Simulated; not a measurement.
# BaTiO3: stress in a strained cell

Aim: deform BaTiO3 (zz strain of -3 %) and compute stress, forces and field gradients with LAPW, PAW and all-electron datasets made for the crystal.

Computed with an electronic-structure code (DFT LDA, scalar-relativistic, unless a step's input says otherwise).

## Step 1: The starting structure

It takes space group R3m (No. 160, trigonal). Conventional cell: a = 5.655 Å, b = 5.655 Å, c = 6.953 Å, α = 90.00°, β = 90.00°, γ = 120.00°. Ba (site symmetry 3m) has 12 O at 2.79 to 2.88 Å as nearest neighbours. Around Ti (site symmetry 3m) lie 6 O at 1.88 to 2.14 Å. O (site symmetry m) is surrounded by 2 Ti at 1.88 to 2.14 Å.

Structure file:

```
CELL_PARAMETERS angstrom
2.82767 1.63255 2.31773
-2.82767 1.63255 2.31773
0.00000 -3.26511 2.31773
ATOMIC_POSITIONS crystal
Ba 0.00000 0.00000 0.00000
Ti 0.51400 0.51400 0.51400
O 0.49160 0.49160 0.98150
O 0.49160 0.98150 0.49160
O 0.98150 0.49160 0.49160
```

Atoms are numbered in the order of the input: Ba1, Ti2, O3, O4, O5.

## Step 2: The deformed structure

Space group R3m before, R3m after.

## Step 3: Full-potential LAPW

Contents of input.yaml:

```yaml
crystal:
  lattice:
    - [2.8276681575, 1.6325549719, 2.2481996598]
    - [-2.8276681575, 1.6325549719, 2.2481996598]
    - [0.0, -3.2651099438, 2.2481996598]
  atoms:
    - { symbol: Ba, position: [0.0, 0.0, 0.0] }
    - { symbol: Ti, position: [0.514, 0.514, 0.514] }
    - { symbol: O, position: [0.4916, 0.4916, 0.9815] }
    - { symbol: O, position: [0.4916, 0.9815, 0.4916] }
    - { symbol: O, position: [0.9815, 0.4916, 0.4916] }
kpoints:
  mp_grid: { grid: [9, 9, 9] }
  band_path:
    path:
      - [0.0, 0.0, 0.0]
      - [0.5, 0.0, 0.0]
      - [0.5, -0.5, 0.5]
      - [0.4827363762, -0.5172636238, 0.4827363762]
      - [0.4827363762, 0.4827363762, 0.4827363762]
      - [0.0, 0.0, 0.0]
      - [0.5, -0.5, 0.0]
    npoints: 5
scf:
  occupations: { method: fermi_dirac, width: 0.05 }
hamiltonian:
  xc: lda
  pseudopotentials: { kind: all_electron, lapw: { basis_error: 0.001 } }
output:
  forces: true
  stress: true
  eigenvalues: true
```

On the command line:

```
$ dft run input.yaml --threads 2 --pin off --max-ram 8192MiB --backend cpu --events-out ev --progress --plain --runs-dir out
```

The program printed (excerpt; [...] marks lines left out):

```text
LAPW: plane waves up to 10.838 Å⁻¹, error target 1.0e-3 eV per atom; small_component_spin mean_spin; O in spheres of 0.867 Å, 8 of its electrons in bands, Dirac shells []; Ti in spheres of 0.994 Å, 20 of its electrons in bands, Dirac shells []; Ba in spheres of 1.093 Å, 28 of its [...]
Pseudopotentials: kind: all_electron
Pseudopotential: Ba, LAPW, valence charge 28, Koelling and Harmon's equation, gaussian nucleus
Pseudopotential: Ti, LAPW, valence charge 20, Koelling and Harmon's equation, gaussian nucleus
Pseudopotential: O, LAPW, valence charge 8, Koelling and Harmon's equation, gaussian nucleus
Functional definition: SPW92
[...]
Crystal: 5 atoms, lattice volume = 62.271 Å³
Basis set: ecut = 447.5431934993136 eV, 1345 PW (Γ), exchange–correlation at level 2
Bands: 44, of which v1, the nominal top of the filled ones, is band 36 counted from 1 (35 counted from 0)
Symmetry: 6 space group operations
Space group: R3m (ITA 160), of the structure as read, at distance tolerance 4.0e-5 Å
k-points: 85 of 729 (time reversal used)
[...]
SCF iter   1: F=—  HF=-250510.117107 eV  |F-HF|=—  |Δ(HF+E_count)|=         —  Δρ=1.40e-1  dr2=1.40e1  ethr=1.95e-2  ⟨swp⟩=2.0  Hψ=24598  notcnv=0
[...]
the basis was enlarged: its passes take 847.1 KiB over the memory plan, 2 of 2 planned eigensolver slots
[...]
SCF iter  10: F=-250504.134083 eV  HF=-250504.134084 eV  |F-HF|=1.20e-7  |Δ(HF+E_count)|=   1.44e-8  Δρ=9.96e-6  dr2=7.91e-8  ethr=1.91e-10  ⟨swp⟩=2.1  Hψ=11400  notcnv=0
[...]
NSCF: frozen V_eff on 31 k-points
SCF converged after 10 iterations
Free energy (F): -250504.134083 eV
[...]
E sigma→0 (E₀):  -250504.134083 eV
Fermi energy:    13.531465 eV
[...]
--- Forces (eV/Å), atoms counted from 1 ---
  atom   1  Ba     0.00000000     0.00000000     0.12310560
  atom   2  Ti     0.00000000     0.00000000    -0.29674486
  atom   3  O     -0.00000000    -0.19147721     0.05788099
  atom   4  O     -0.16582413     0.09573861     0.05788099
  atom   5  O      0.16582413     0.09573861     0.05788099
[...]
--- Stress (GPa, compression-positive) ---
       -3.136895       0.000000      -0.000000
       -0.000000      -3.136895      -0.000000
       -0.000000      -0.000000       3.708977
  P = ⅓ Tr σ = -0.8549 GPa (-8.549 kbar)
--- Band table (eV; the first three rows and the last of 85) ---
[...]
```

Wall time 33 s (2 threads of AMD EPYC 9R45 (Zen 5), shared host); peak memory 0.92 GiB.

Read from it: pressure -0.85 GPa; gap 2.36 eV, indirect from T to Γ; largest force 0.297 eV/Å.

## Step 4: PAW with frozen cores

Contents of input.yaml:

```yaml
crystal:
  lattice:
    - [2.8276681575, 1.6325549719, 2.2481996598]
    - [-2.8276681575, 1.6325549719, 2.2481996598]
    - [0.0, -3.2651099438, 2.2481996598]
  atoms:
    - { symbol: Ba, position: [0.0, 0.0, 0.0] }
    - { symbol: Ti, position: [0.514, 0.514, 0.514] }
    - { symbol: O, position: [0.4916, 0.4916, 0.9815] }
    - { symbol: O, position: [0.4916, 0.9815, 0.4916] }
    - { symbol: O, position: [0.9815, 0.4916, 0.4916] }
kpoints:
  mp_grid: { grid: [9, 9, 9] }
scf:
  occupations: { method: fermi_dirac, width: 0.05 }
hamiltonian:
  xc: lda
  pseudopotentials: { kind: paw }
output:
  forces: true
  stress: true
  eigenvalues: true
  efg: { contact_densities: true }
```

On the command line:

```
$ dft run input.yaml --threads 2 --pin off --max-ram 8192MiB --backend cpu --events-out ev --progress --plain --runs-dir out
```

The program printed (excerpt; [...] marks lines left out):

```text
Ba: output.efg is read without spin–orbit coupling, which moves field gradients at and beside such atoms by some per cent and up to a factor of two; PAW files take it under magnetization.noncollinear and magnetization.spin_orbit
[...]
Pseudopotentials: kind: paw
Pseudopotential: Ba, paw, valence charge 10, recommended cutoff 420 eV (normal)
Pseudopotential: Ti, paw, valence charge 12, recommended cutoff 420 eV (normal)
Pseudopotential: O, paw, valence charge 6, recommended cutoff 420 eV (normal)
[... 1 set-up line as earlier in the session ...]
[...]
Crystal: 5 atoms, lattice volume = 62.271 Å³
Basis set: ecut = 420 eV, 1213 PW (Γ)
Bands: 25, of which v1, the nominal top of the filled ones, is band 20 counted from 1 (19 counted from 0)
[... 2 set-up lines as earlier in the session ...]
k-points: 85 of 729 (time reversal used)
[...]
--- Stress (GPa, compression-positive) ---
       -3.286506      -0.000000      -0.000000
       -0.000000      -3.286506      -0.000000
       -0.000000      -0.000000       3.589409
  P = ⅓ Tr σ = -0.9945 GPa (-9.945 kbar)
--- PAW observables at the nuclei: V_zz in 10²¹ V/m², potentials from the cell's mean, atoms counted from 1 ---
  atom   1  Ba V_zz =    -2.132290   η = 0.0000   by run symmetry: allowed
            electrostatic potential = -9628.844479 V   contact ρ = 2057490.534274 e/Å³
  atom   2  Ti V_zz =    +1.933734   η = 0.0000   by run symmetry: allowed
            electrostatic potential = -2530.926326 V   contact ρ = 56426.415554 e/Å³
  atom   3  O  V_zz =    +1.668175   η = 0.0393   by run symmetry: allowed
            electrostatic potential = -628.092801 V   contact ρ = 2125.196343 e/Å³
[...]
            electrostatic potential = -628.092801 V   contact ρ = 2125.196343 e/Å³
[...]
            electrostatic potential = -628.092801 V   contact ρ = 2125.196343 e/Å³
--- Band table (eV; the first three rows and the last of 85) ---
[... band rows left out ...]
[...]
```

Run time: 2.7 s. Hardware: 2 threads of AMD EPYC 9R45 (Zen 5), shared host; peak memory 0.58 GiB.

This run gives: pressure -0.99 GPa; gap on the k mesh 2.41 eV (an odd mesh misses the zone boundary); largest force 0.271 eV/Å; Vzz Ba1 -2.13 (η = 0.00), Ti2 1.93 (η = 0.00), O3 1.67 (η = 0.04) (10²¹ V/m²).

## Step 5: All-electron PAW on datasets made for the crystal

input.yaml: that of step 4 with these lines changed.

```diff
@@ -17,3 +17,3 @@
   xc: lda
-  pseudopotentials: { kind: paw }
+  pseudopotentials: { kind: all_electron, datasets: crystal }
 output:
```

On the command line:

```
$ dft run input.yaml --threads 2 --pin off --max-ram 8192MiB --backend cpu --events-out ev --progress --plain --runs-dir out
```

The program printed (excerpt; [...] marks lines left out):

```text
[...]
Ba: output.efg is read without spin–orbit coupling, which moves field gradients at and beside such atoms by some per cent and up to a factor of two; PAW files take it under magnetization.noncollinear and magnetization.spin_orbit
[...]
[... 1 set-up line as earlier in the session ...]
Pseudopotential: Ba, paw, valence charge 10, recommended cutoff 660 eV (normal), Koelling and Harmon's equation, gaussian nucleus
Pseudopotential: Ti, paw, valence charge 12, recommended cutoff 660 eV (normal), Koelling and Harmon's equation, gaussian nucleus
Pseudopotential: O, paw, valence charge 6, recommended cutoff 660 eV (normal), Koelling and Harmon's equation, gaussian nucleus
[... 1 set-up line as earlier in the session ...]
[...]
Crystal: 5 atoms, lattice volume = 62.271 Å³
Basis set: ecut = 660 eV, 2427 PW (Γ)
Bands: 25, of which v1, the nominal top of the filled ones, is band 20 counted from 1 (19 counted from 0)
[...]
--- Stress (GPa, compression-positive) ---
       -3.136967      -0.000000      -0.000000
       -0.000000      -3.136967      -0.000000
       -0.000000      -0.000000       3.708643
  P = ⅓ Tr σ = -0.8551 GPa (-8.551 kbar)
--- PAW observables at the nuclei: V_zz in 10²¹ V/m², potentials from the cell's mean, atoms counted from 1 ---
  atom   1  Ba V_zz =    -2.156804   η = 0.0000   by run symmetry: allowed
            electrostatic potential = -9623.797100 V   contact ρ = 2057076.014435 e/Å³
  atom   2  Ti V_zz =    +1.951193   η = 0.0000   by run symmetry: allowed
            electrostatic potential = -2527.726937 V   contact ρ = 56472.892986 e/Å³
  atom   3  O  V_zz =    +1.575724   η = 0.0415   by run symmetry: allowed
            electrostatic potential = -626.060735 V   contact ρ = 2125.721062 e/Å³
[...]
            electrostatic potential = -626.060735 V   contact ρ = 2125.721062 e/Å³
[...]
            electrostatic potential = -626.060735 V   contact ρ = 2125.721062 e/Å³
--- Band table (eV; the first three rows and the last of 85) ---
[... band rows left out ...]
[...]
```

Wall time 18 s (2 threads of AMD EPYC 9R45 (Zen 5), shared host); peak memory 1.9 GiB.

In short: pressure -0.86 GPa; largest force 0.297 eV/Å; Vzz Ba1 -2.16 (η = 0.00), Ti2 1.95 (η = 0.00), O3 1.58 (η = 0.04) (10²¹ V/m²).

## Step 6: Stress and forces compared

Stress (GPa, compression positive):

| method | xx | yy | zz | yz | xz | xy |
| --- | --- | --- | --- | --- | --- | --- |
| LAPW | -3.14 | -3.14 | 3.71 | 0.00 | 0.00 | 0.00 |
| PAW | -3.29 | -3.29 | 3.59 | 0.00 | 0.00 | 0.00 |
| crystal datasets | -3.14 | -3.14 | 3.71 | 0.00 | 0.00 | 0.00 |

Forces (eV/Å):

| atom | LAPW x | LAPW y | LAPW z | PAW x | PAW y | PAW z | crystal datasets x | crystal datasets y | crystal datasets z |
| --- | --- | --- | --- | --- | --- | --- | --- | --- | --- |
| Ba1 | 0.000 | 0.000 | 0.123 | 0.000 | 0.000 | 0.123 | 0.000 | 0.000 | 0.123 |
| Ti2 | 0.000 | 0.000 | -0.297 | 0.000 | 0.000 | -0.271 | 0.000 | 0.000 | -0.297 |
| O3 | 0.000 | -0.191 | 0.058 | 0.000 | -0.177 | 0.049 | 0.000 | -0.192 | 0.058 |
| O4 | -0.166 | 0.096 | 0.058 | -0.153 | 0.088 | 0.049 | -0.166 | 0.096 | 0.058 |
| O5 | 0.166 | 0.096 | 0.058 | 0.153 | 0.088 | 0.049 | 0.166 | 0.096 | 0.058 |

| method | pressure (GPa) | gap on the k mesh (eV) | largest force (eV/Å) | Vzz Ba1 (10²¹ V/m²) | Vzz Ti2 (10²¹ V/m²) | Vzz O3 (10²¹ V/m²) | SCF cycles, all passes |
| --- | --- | --- | --- | --- | --- | --- | --- |
| LAPW | -0.85 | 2.41 | 0.297 | – | – | – | 10 |
| PAW | -0.99 | 2.41 | 0.271 | -2.13 | 1.93 | 1.67 | 6 |
| crystal datasets | -0.86 | – | 0.297 | -2.16 | 1.95 | 1.58 | 11 |

## Step 7: Outcome

```
                                 quantity                                              value
                                 pressure  LAPW -0.85, PAW -0.99, crystal datasets -0.86 GPa
largest shear or deviatoric stress (LAPW)                                           4.56 GPa
```

In words: The largest part of the stress beyond the pressure is 4.56 GPa in size, in the zz component; the atoms are carried along and not relaxed. No run of the undeformed cell stands beside it, so the pressure holds what the given cell had before the change. PAW: stress within 0.15 GPa of LAPW, forces within 26 meV/Å. Crystal datasets: stress within 0.01 GPa of LAPW, forces within 1 meV/Å. Spin-orbit coupling is left out, though the cell holds Ba; in elements this heavy it can shift bands and gaps by tenths of an eV.

These are semilocal Kohn-Sham gaps, which aren't the measured quantity. Such gaps usually fall short of the measured ones.
